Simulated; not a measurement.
**ClFGeH₃In: one molecule under many settings**

How do the results and run time of ClFGeH₃In respond when the settings are drawn wide?

Method: the settings change from run to run; program: unnamed code, Gaussian basis.

## (1) The geometry

The geometry comes from an earlier relaxation with PBE0-D4 in a triple-zeta def2 set; it is a stationary point, not always the lowest conformer. In takes a core potential in def2 sets; no spin-orbit term is included.

SMILES `[F][In]([Cl])[GeH3]`, 7 atoms, charge 0, spin multiplicity 1.

Atoms are counted from 1 here; the program's logs count them from 0.

Bond lengths: F1–In2 1.948 Å, In2–Cl3 2.321 Å, In2–Ge4 2.579 Å, Ge4–H5 1.534 Å, Ge4–H6 1.533 Å, Ge4–H7 1.532 Å. Angles: F1–In2–Cl3 108.5°, F1–In2–Ge4 122.1°, Cl3–In2–Ge4 129.4°, In2–Ge4–H5 108.0°, In2–Ge4–H6 108.6°, In2–Ge4–H7 109.1°, H5–Ge4–H6 110.1°, H5–Ge4–H7 110.4°, H6–Ge4–H7 110.6°.

## (2) SVWN5/x2c-TZVPPall

Options: multiplicity 3.

The input, in.yaml:

```yaml
crystal:
  periodic: [false, false, false]
  atoms:
    - {symbol: F, position_ang: [-0.120327, -2.369574, 1.648674]}
    - {symbol: In, position_ang: [0.697990, -0.864093, 0.722281]}
    - {symbol: Cl, position_ang: [2.985604, -0.913909, 1.111858]}
    - {symbol: Ge, position_ang: [-0.690110, 0.804732, -0.670877]}
    - {symbol: H, position_ang: [-1.212084, 0.068467, -1.910697]}
    - {symbol: H, position_ang: [-1.864457, 1.295997, 0.183157]}
    - {symbol: H, position_ang: [0.203382, 1.978390, -1.084397]}
basis:
  gaussian: {orbitals: x2c-TZVPPall}
magnetization: {spin_polarized: true, initial_magnetization: 2}
hamiltonian: {xc: {name: SVWN5}}
output: {forces: true}
```

The run is started by

```sh
$ dft run in.yaml --threads 4 --pin off --events-out ev --progress --plain --max-ram 10444MiB
```

Log (excerpt; [...] marks lines left out):

```text
Functional definition: SVWN5
  name "SVWN5"
  cite "Dirac, Proc. Camb. Phil. Soc. 26, 376 (1930) doi:10.1017/S0305004100016108"
  cite "Slater, Phys. Rev. 81, 385 (1951) doi:10.1103/PhysRev.81.385"
  cite "Vosko, Wilk & Nusair, Can. J. Phys. 58, 1200 (1980) doi:10.1139/p80-159"
[...]
1563 factors; their error is unknown
[...]
mean field -232166.43716473 eV, -8531.9591977407 hartree, gradient 9.3e-6 eV, S^2 2.001353; 8 other end points of the search recorded, 0 dependent functions left out
[...]
reference -232166.43720678 eV, -8531.9591992858 hartree; 56, 54 occupied and 167, 169 virtual orbitals, 1563 factors
Total energy: -232166.43720678 eV, -8531.9591992858 hartree
Relativity: scalar
Atom 0 at    -0.120327    -2.369574     1.648674 Å, force    -0.804952    -0.614846     0.297835 eV/Å
Atom 1 at     0.697990    -0.864093     0.722281 Å, force     0.529086    -1.198248     0.941964 eV/Å
Atom 2 at     2.985604    -0.913909     1.111858 Å, force     1.572975     0.259652     0.055576 eV/Å
Atom 3 at    -0.690110     0.804732    -0.670877 Å, force    -1.251572     1.518656    -1.261819 eV/Å
Atom 4 at    -1.212084     0.068467    -1.910697 Å, force    -0.034146    -0.151386    -0.161750 eV/Å
Atom 5 at    -1.864457     1.295997     0.183157 Å, force    -0.142132     0.052498     0.164150 eV/Å
Atom 6 at     0.203382     1.978390    -1.084397 Å, force     0.130741     0.133675    -0.035957 eV/Å
Dipole moment:    -0.195070     0.519825    -0.395112 e Å
```

Wall time 11 s (4 threads of Arm Neoverse V1, shared host); peak memory 0.5 GiB.

Largest force 2.338 eV/Å, dipole 3.27 D, ⟨S²⟩ 2.001.

## (3) B2GP-PLYP/def2-TZVPD

Options: atoms shaken by 0.08 Å, the search for lower states set to light.

The input, in.yaml:

```yaml
crystal:
  periodic: [false, false, false]
  atoms:
    - {symbol: F, position_ang: [0.013487, -2.327765, 1.627691]}
    - {symbol: In, position_ang: [0.754669, -0.693062, 0.755631]}
    - {symbol: Cl, position_ang: [3.140532, -0.976161, 1.052584]}
    - {symbol: Ge, position_ang: [-0.731426, 0.791718, -0.674170]}
    - {symbol: H, position_ang: [-1.296848, 0.000250, -1.833381]}
    - {symbol: H, position_ang: [-1.916649, 1.237788, 0.207099]}
    - {symbol: H, position_ang: [0.354147, 1.986281, -0.922097]}
basis:
  gaussian: {orbitals: def2-TZVPD}
hamiltonian: {xc: {name: B2GP-PLYP}}
scf: {lower_state_search: light}
```

The command is unchanged.

Log (excerpt; [...] marks lines left out):

```text
Functional definition: B2GP-PLYP
  name "B2GP-PLYP"
  cite "Karton, Tarnopolsky, Lamère, Schatz & Martin, J. Phys. Chem. A 112, 12868 (2008) doi:10.1021/jp801805p"
  cite "Becke, Phys. Rev. A 38, 3098 (1988) doi:10.1103/PhysRevA.38.3098"
  cite "Lee, Yang & Parr, Phys. Rev. B 37, 785 (1988) doi:10.1103/PhysRevB.37.785"
[...]
1612 factors; integrals over basis functions are off by at most 8.1e-4 eV
[...]
mean field -76945.72918679 eV, -2827.7033919261 hartree, gradient 4.1e-6 eV, S^2 0.000000; 0 other end points of the search recorded, 0 dependent functions left out
19 core orbitals not correlated: weight in the atoms' cores, before any rotation towards them, 1.000 or more for the frozen orbitals, at most 0.000 for the correlated occupied ones
reference -76945.72933971 eV, -2827.7033975458 hartree; 22, 22 occupied and 182, 182 virtual orbitals, 1612 factors
second order -30.60234960 eV of doubles, -0.00000000 eV of singles
Total energy: -76956.74618557 eV, -2828.1082591635 hartree
```

Wall time 8 s (4 threads of Arm Neoverse V1, shared host); peak memory 0.69 GiB.

## (4) PBE0-DH/ANO-RCC-VTZP

The input, in.yaml:

```yaml
crystal:
  periodic: [false, false, false]
  atoms:
    - {symbol: F, position_ang: [-0.120327, -2.369574, 1.648674]}
    - {symbol: In, position_ang: [0.697990, -0.864093, 0.722281]}
    - {symbol: Cl, position_ang: [2.985604, -0.913909, 1.111858]}
    - {symbol: Ge, position_ang: [-0.690110, 0.804732, -0.670877]}
    - {symbol: H, position_ang: [-1.212084, 0.068467, -1.910697]}
    - {symbol: H, position_ang: [-1.864457, 1.295997, 0.183157]}
    - {symbol: H, position_ang: [0.203382, 1.978390, -1.084397]}
basis:
  gaussian: {orbitals: ANO-RCC-VTZP}
hamiltonian: {xc: {name: PBE0-DH}}
```

The command is unchanged.

Log (excerpt; [...] marks lines left out):

```text
Functional definition: PBE0-DH
  name "PBE0-DH"
  cite "Brémond & Adamo, J. Chem. Phys. 135, 024106 (2011) doi:10.1063/1.3604569"
  cite "Perdew, Burke & Ernzerhof, Phys. Rev. Lett. 77, 3865 (1996) doi:10.1103/PhysRevLett.77.3865"
[...]
1498 factors; integrals over basis functions are off by at most 7.4e-4 eV
[...]
mean field -232437.12437216 eV, -8541.9067691352 hartree, gradient 4.6e-6 eV, S^2 0.000000; 0 other end points of the search recorded, 0 dependent functions left out
33 core orbitals not correlated: weight in the atoms' cores, before any rotation towards them, 1.000 or more for the frozen orbitals, at most 0.000 for the correlated occupied ones
reference -232437.12441302 eV, -8541.9067706370 hartree; 22, 22 occupied and 162, 162 virtual orbitals, 1498 factors
second order -46.58591244 eV of doubles, -0.00000000 eV of singles
Total energy: -232442.94765208 eV, -8542.1207707252 hartree
Relativity: scalar
```

Wall time 18 s (4 threads of Arm Neoverse V1, shared host); peak memory 0.81 GiB.

## (5) SPW92/def2-mTZVPP

Options: charge -1, multiplicity 2, atoms shaken by 0.15 Å.

The input, in.yaml:

```yaml
crystal:
  periodic: [false, false, false]
  atoms:
    - {symbol: F, position_ang: [-0.199826, -2.077908, 1.612541]}
    - {symbol: In, position_ang: [0.879182, -0.849357, 0.748967]}
    - {symbol: Cl, position_ang: [2.984252, -1.060421, 1.167401]}
    - {symbol: Ge, position_ang: [-0.623523, 0.891007, -0.636915]}
    - {symbol: H, position_ang: [-1.272139, 0.318595, -1.869772]}
    - {symbol: H, position_ang: [-1.824281, 1.598741, 0.064081]}
    - {symbol: H, position_ang: [-0.013950, 2.142909, -1.183444]}
basis:
  gaussian: {orbitals: def2-mTZVPP}
total_charge: -1
magnetization: {spin_polarized: true, initial_magnetization: 1}
hamiltonian: {xc: {name: SPW92}}
```

Launched as before.

Log:

```text
Functional definition: SPW92
  name "SPW92"
  cite "Dirac, Proc. Camb. Phil. Soc. 26, 376 (1930) doi:10.1017/S0305004100016108"
  cite "Slater, Phys. Rev. 81, 385 (1951) doi:10.1103/PhysRev.81.385"
  cite "Perdew & Wang, Phys. Rev. B 45, 13244 (1992) doi:10.1103/PhysRevB.45.13244"
  exchange = slater_x
  correlation = pw_c
1295 factors; their error is unknown
mean field evaluation 1: about -76829.6377 eV, gradient 2.4e1 eV
mean field evaluation 2: about -76827.2230 eV, gradient 2.9e1 eV
mean field evaluation 4: about -76831.3280 eV, gradient 2.4e0 eV
mean field evaluation 8: about -76831.3550 eV, gradient 1.8e-1 eV
mean field evaluation 16: about -76831.3407 eV, gradient 1.2e-3 eV
mean field evaluation 32: about -76831.2677 eV, gradient 2.1e-1 eV
mean field -76831.34071699 eV, -2823.4996931963 hartree, gradient 7.8e-6 eV, S^2 0.750846; 3 other end points of the search recorded, 0 dependent functions left out
reference -76831.34077542 eV, -2823.4996953433 hartree; 42, 41 occupied and 96, 97 virtual orbitals, 1295 factors
Total energy: -76831.34077542 eV, -2823.4996953433 hartree
```

Run time: 2.4 s. Hardware: 4 threads of Arm Neoverse V1, shared host.

⟨S²⟩ 0.751.

## (6) BHLYP/def2-mTZVPP

This run has multiplicity 3, D3(BJ) dispersion.

The input, in.yaml:

```yaml
crystal:
  periodic: [false, false, false]
  atoms:
    - {symbol: F, position_ang: [-0.120327, -2.369574, 1.648674]}
    - {symbol: In, position_ang: [0.697990, -0.864093, 0.722281]}
    - {symbol: Cl, position_ang: [2.985604, -0.913909, 1.111858]}
    - {symbol: Ge, position_ang: [-0.690110, 0.804732, -0.670877]}
    - {symbol: H, position_ang: [-1.212084, 0.068467, -1.910697]}
    - {symbol: H, position_ang: [-1.864457, 1.295997, 0.183157]}
    - {symbol: H, position_ang: [0.203382, 1.978390, -1.084397]}
basis:
  gaussian: {orbitals: def2-mTZVPP}
magnetization: {spin_polarized: true, initial_magnetization: 2}
hamiltonian: {xc: {name: BHLYP}, dispersion: d3bj}
output: {forces: true}
```

Same command.

Log (excerpt; [...] marks lines left out):

```text
Functional definition: BHLYP
  name "BHLYP"
  cite "Becke, J. Chem. Phys. 98, 1372 (1993) doi:10.1063/1.464304"
  cite "Becke, Phys. Rev. A 38, 3098 (1988) doi:10.1103/PhysRevA.38.3098"
  cite "Lee, Yang & Parr, Phys. Rev. B 37, 785 (1988) doi:10.1103/PhysRevB.37.785"
[...]
1375 factors; integrals over basis functions are off by at most 6.0e-4 eV
[...]
mean field -76975.72384481 eV, -2828.8056752770 hartree, gradient 4.0e-6 eV, S^2 2.009033; 6 other end points of the search recorded, 0 dependent functions left out
[...]
reference -76975.72405218 eV, -2828.8056828980 hartree; 42, 40 occupied and 96, 98 virtual orbitals, 1375 factors
Total energy: -76975.98883092 eV, -2828.8154133369 hartree
Atom 0 at    -0.120327    -2.369574     1.648674 Å, force    -0.917393    -0.788371     0.215959 eV/Å
Atom 1 at     0.697990    -0.864093     0.722281 Å, force     0.902259    -1.793657     2.045152 eV/Å
Atom 2 at     2.985604    -0.913909     1.111858 Å, force     2.134443     0.198344     0.013320 eV/Å
Atom 3 at    -0.690110     0.804732    -0.670877 Å, force    -2.328132     2.659046    -2.481594 eV/Å
Atom 4 at    -1.212084     0.068467    -1.910697 Å, force     0.025083    -0.112750    -0.063187 eV/Å
Atom 5 at    -1.864457     1.295997     0.183157 Å, force     0.082605    -0.084729     0.170999 eV/Å
Atom 6 at     0.203382     1.978390    -1.084397 Å, force     0.101136    -0.077884     0.099350 eV/Å
Dipole moment:    -0.400483     0.704387    -0.632894 e Å
```

Run time: 20 s. Hardware: 4 threads of Arm Neoverse V1, shared host; peak memory 0.62 GiB.

Largest force 4.318 eV/Å, dipole 4.94 D, ⟨S²⟩ 2.009.

## (7) PBEsol/def2-TZVPD

in.yaml, as its differences from that of step 6:

```diff
@@ -11,5 +11,4 @@
 basis:
-  gaussian: {orbitals: def2-mTZVPP}
-magnetization: {spin_polarized: true, initial_magnetization: 2}
-hamiltonian: {xc: {name: BHLYP}, dispersion: d3bj}
+  gaussian: {orbitals: def2-TZVPD}
+hamiltonian: {xc: {name: PBEsol}}
 output: {forces: true}
```

The command is unchanged.

Log (excerpt; [...] marks lines left out):

```text
Functional definition: PBEsol
  name "PBEsol"
  cite "Perdew et al., Phys. Rev. Lett. 100, 136406 (2008) doi:10.1103/PhysRevLett.100.136406"
  cite "Perdew, Burke & Ernzerhof, Phys. Rev. Lett. 77, 3865 (1996) doi:10.1103/PhysRevLett.77.3865"
  parent pbesol
[...]
1434 factors; their error is unknown
[...]
mean field -76894.83711833 eV, -2825.8331429060 hartree, gradient 4.2e-5 eV, S^2 0.000000; 0 other end points of the search recorded, 0 dependent functions left out
[...]
reference -76894.83718395 eV, -2825.8331453174 hartree; 41, 41 occupied and 182, 182 virtual orbitals, 1434 factors
Total energy: -76894.83718395 eV, -2825.8331453174 hartree
Atom 0 at    -0.120327    -2.369574     1.648674 Å, force    -0.083490    -0.164499     0.102250 eV/Å
Atom 1 at     0.697990    -0.864093     0.722281 Å, force    -0.008648     0.237326    -0.166092 eV/Å
Atom 2 at     2.985604    -0.913909     1.111858 Å, force     0.039999    -0.006846     0.010946 eV/Å
Atom 3 at    -0.690110     0.804732    -0.670877 Å, force     0.086063    -0.103068     0.085681 eV/Å
Atom 4 at    -1.212084     0.068467    -1.910697 Å, force    -0.032964    -0.067261    -0.085708 eV/Å
Atom 5 at    -1.864457     1.295997     0.183157 Å, force    -0.082374     0.023609     0.076173 eV/Å
Atom 6 at     0.203382     1.978390    -1.084397 Å, force     0.081413     0.080740    -0.023250 eV/Å
Dipole moment:    -0.393946     0.627497    -0.499626 e Å
```

Run time: 3.4 s. Hardware: 4 threads of Arm Neoverse V1, shared host.

Largest force 0.290 eV/Å, dipole 4.29 D.

## (8) r2SCANh/def2-TZVP

This run has D4 dispersion.

in.yaml, as its differences from that of step 7:

```diff
@@ -11,4 +11,4 @@
 basis:
-  gaussian: {orbitals: def2-TZVPD}
-hamiltonian: {xc: {name: PBEsol}}
+  gaussian: {orbitals: def2-TZVP}
+hamiltonian: {xc: {name: r2SCANh}, dispersion: d4}
 output: {forces: true}
```

Launched as before.

Log (excerpt; [...] marks lines left out):

```text
Functional definition: r2SCANh
  name "r2SCANh"
  cite "Bursch, Neugebauer, Ehlert & Grimme, J. Chem. Phys. 156, 134105 (2022) doi:10.1063/5.0086040"
  cite "Furness, Kaplan, Ning, Perdew & Sun, J. Phys. Chem. Lett. 11, 8208 (2020) doi:10.1021/acs.jpclett.0c02405"
  cite "Furness, Kaplan, Ning, Perdew & Sun, J. Phys. Chem. Lett. 11, 9248 (2020) doi:10.1021/acs.jpclett.0c03077"
  parent r2scan
[...]
1309 factors; their error is unknown
[...]
mean field -76983.80451253 eV, -2829.1026343386 hartree, gradient 5.8e-5 eV, S^2 0.000000; 0 other end points of the search recorded, 0 dependent functions left out
[...]
reference -76983.80453070 eV, -2829.1026350062 hartree; 41, 41 occupied and 143, 143 virtual orbitals, 1309 factors
Total energy: -76983.84313935 eV, -2829.1040538479 hartree
Atom 0 at    -0.120327    -2.369574     1.648674 Å, force     0.037876     0.045783    -0.026469 eV/Å
Atom 1 at     0.697990    -0.864093     0.722281 Å, force    -0.069906     0.014107    -0.018015 eV/Å
Atom 2 at     2.985604    -0.913909     1.111858 Å, force    -0.007818    -0.009619     0.005230 eV/Å
Atom 3 at    -0.690110     0.804732    -0.670877 Å, force    -0.002174    -0.004024    -0.001311 eV/Å
Atom 4 at    -1.212084     0.068467    -1.910697 Å, force     0.028767     0.052660     0.075751 eV/Å
Atom 5 at    -1.864457     1.295997     0.183157 Å, force     0.072288    -0.029239    -0.057476 eV/Å
Atom 6 at     0.203382     1.978390    -1.084397 Å, force    -0.059033    -0.069667     0.022290 eV/Å
Dipole moment:    -0.397496     0.630256    -0.501662 e Å
```

Run time: 6.5 s. Hardware: 4 threads of Arm Neoverse V1, shared host; peak memory 0.56 GiB.

Largest force 0.097 eV/Å, dipole 4.31 D.

## (9) wB97M-V/def2-TZVP

Set apart from the defaults: atoms shaken by 0.15 Å, density fitting with def2-universal-jkfit, the search for lower states set to full.

The input, in.yaml:

```yaml
crystal:
  periodic: [false, false, false]
  atoms:
    - {symbol: F, position_ang: [-0.080198, -2.315288, 1.635772]}
    - {symbol: In, position_ang: [0.587941, -0.889250, 0.730883]}
    - {symbol: Cl, position_ang: [3.036434, -0.797388, 1.295034]}
    - {symbol: Ge, position_ang: [-0.566164, 0.949320, -0.669657]}
    - {symbol: H, position_ang: [-1.004423, -0.028798, -1.850980]}
    - {symbol: H, position_ang: [-1.841175, 1.360666, 0.317680]}
    - {symbol: H, position_ang: [0.018755, 1.958548, -0.942963]}
basis:
  gaussian: {orbitals: def2-TZVP, fitting: {mean_field: def2-universal-jkfit}}
hamiltonian: {xc: {name: wB97M-V}}
scf: {lower_state_search: full}
```

The command is unchanged.

Log (excerpt; [...] marks lines left out):

```text
Functional definition: wB97M-V
  name "wB97M-V"
  cite "Mardirossian & Head-Gordon, J. Chem. Phys. 144, 214110 (2016) doi:10.1063/1.4952647"
  cite "Becke, J. Chem. Phys. 107, 8554 (1997) doi:10.1063/1.475007"
  cite "Vydrov & Van Voorhis, J. Chem. Phys. 133, 244103 (2010) doi:10.1063/1.3521275"
  # Of w^i u^j: cxij and so on, Table III.
[...]
  gx(w, u) = 1 - cx + cx01*u + cx10*w
  gss(w, u) = css00 + css04*u^4 + css10*w + css20*w^2 + css43*w^4*u^3
  gos(w, u) = cos00 + cos10*w + (cos20 + cos21*u)*w^2 + (cos60 + cos61*u)*w^6
[...]
      + integral(e_c_pw_mod_opposite_spin*gos(b97_w_opposite, b97_u_opposite)) + vv10(b, c)
743 factors; integrals over basis functions are off by at most 1.6e0 eV
743 factors; integrals over basis functions are off by at most 7.3e-6 eV
[...]
mean field -76976.46853628 eV, -2828.8330421839 hartree, gradient 8.2e-5 eV, S^2 0.000000; 0 other end points of the search recorded, 0 dependent functions left out
reference -76976.46861160 eV, -2828.8330449520 hartree; 41, 41 occupied and 143, 143 virtual orbitals, 743 factors
Total energy: -76976.46861160 eV, -2828.8330449520 hartree
```

It took 9 s on 4 threads of Arm Neoverse V1, shared host; peak memory 0.7 GiB.

## (10) wB97X/def2-SVPD

Set apart from the defaults: the search for lower states set to full.

The input, in.yaml:

```yaml
crystal:
  periodic: [false, false, false]
  atoms:
    - {symbol: F, position_ang: [-0.120327, -2.369574, 1.648674]}
    - {symbol: In, position_ang: [0.697990, -0.864093, 0.722281]}
    - {symbol: Cl, position_ang: [2.985604, -0.913909, 1.111858]}
    - {symbol: Ge, position_ang: [-0.690110, 0.804732, -0.670877]}
    - {symbol: H, position_ang: [-1.212084, 0.068467, -1.910697]}
    - {symbol: H, position_ang: [-1.864457, 1.295997, 0.183157]}
    - {symbol: H, position_ang: [0.203382, 1.978390, -1.084397]}
basis:
  gaussian: {orbitals: def2-SVPD}
hamiltonian: {xc: {name: wB97X}}
scf: {lower_state_search: full}
output: {forces: true}
```

The command is unchanged.

Log (excerpt; [...] marks lines left out):

```text
Functional definition: wB97X
  name "wB97X"
  cite "Chai & Head-Gordon, J. Chem. Phys. 128, 084106 (2008) doi:10.1063/1.2834918"
  cite "Becke, J. Chem. Phys. 107, 8554 (1997) doi:10.1063/1.475007"
[...]
  # The coefficients of nought are those of the uniform gas.
[...]
      + exact_x_lr(omega)
[...]
      + integral(e_c_pw_opposite_spin*poly(b97_u_opposite, 1, cos1, cos2, cos3, cos4))
1495 factors; integrals over basis functions are off by at most 1.2e-3 eV
479 factors; integrals over basis functions are off by at most 2.7e-5 eV
[...]
mean field -76971.86061372 eV, -2828.6637041534 hartree, gradient 3.6e-5 eV, S^2 0.000000; 0 other end points of the search recorded, 0 dependent functions left out
[...]
reference -76971.86057001 eV, -2828.6637025468 hartree; 41, 41 occupied and 103, 103 virtual orbitals, 1495 factors
Total energy: -76971.86057001 eV, -2828.6637025468 hartree
Atom 0 at    -0.120327    -2.369574     1.648674 Å, force    -0.250470    -0.459572     0.282104 eV/Å
Atom 1 at     0.697990    -0.864093     0.722281 Å, force    -0.190221     0.420745    -0.318474 eV/Å
Atom 2 at     2.985604    -0.913909     1.111858 Å, force     0.465514    -0.003186     0.074157 eV/Å
Atom 3 at    -0.690110     0.804732    -0.670877 Å, force    -0.062680     0.075462    -0.070396 eV/Å
Atom 4 at    -1.212084     0.068467    -1.910697 Å, force     0.019004     0.023912     0.042378 eV/Å
Atom 5 at    -1.864457     1.295997     0.183157 Å, force     0.044300    -0.021099    -0.023358 eV/Å
Atom 6 at     0.203382     1.978390    -1.084397 Å, force    -0.025448    -0.036262     0.013589 eV/Å
Dipole moment:    -0.425235     0.665938    -0.530514 e Å
```

Run time: 8.5 s. Hardware: 4 threads of Arm Neoverse V1, shared host; peak memory 0.59 GiB.

Largest force 0.595 eV/Å, dipole 4.57 D.

## (11) All runs side by side

```tsv
level	charge	multiplicity	geometry	functions	energy (eV)	time
SVWN5/x2c-TZVPPall	0	3	relaxed	223	-232166.437	11 s
B2GP-PLYP/def2-TZVPD	0	1	shaken	223	-76956.746	8 s
PBE0-DH/ANO-RCC-VTZP	0	1	relaxed	217	-232442.948	18 s
SPW92/def2-mTZVPP	-1	2	shaken	138	-76831.341	2.4 s
BHLYP/def2-mTZVPP	0	3	relaxed	138	-76975.989	20 s
PBEsol/def2-TZVPD	0	1	relaxed	223	-76894.837	3.4 s
r2SCANh/def2-TZVP	0	1	relaxed	184	-76983.843	6.5 s
wB97M-V/def2-TZVP	0	1	shaken	184	-76976.469	9 s
wB97X/def2-SVPD	0	1	relaxed	144	-76971.861	8.5 s
```

## (12) Results

```
                                         quantity                     value
                                             runs                         9
                                         quickest  SPW92/def2-mTZVPP, 2.4 s
                                          slowest   BHLYP/def2-mTZVPP, 20 s
spread of total energies, same state and geometry               155548.1 eV
                  dipole, same state and geometry            4.29 to 4.57 D
```

Run time spans a factor of 8, from SPW92/def2-mTZVPP to BHLYP/def2-mTZVPP. The jobs differ in tasks and options as well as level. The totals spread over 155548 eV; they can't be compared across methods or bases. Some of these runs are scalar-relativistic and others not, which shifts the totals of all-electron atoms past neon by eV; core potentials, where a basis has them, take the core out of the total altogether. At the PBE0-D4/def2-TZVP geometry and in the same state, runs without warnings or point charges leave forces up to 0.59 eV/Å (wB97X/def2-SVPD). At that geometry and state the dipole changes by 6 % between the lowest and highest value.
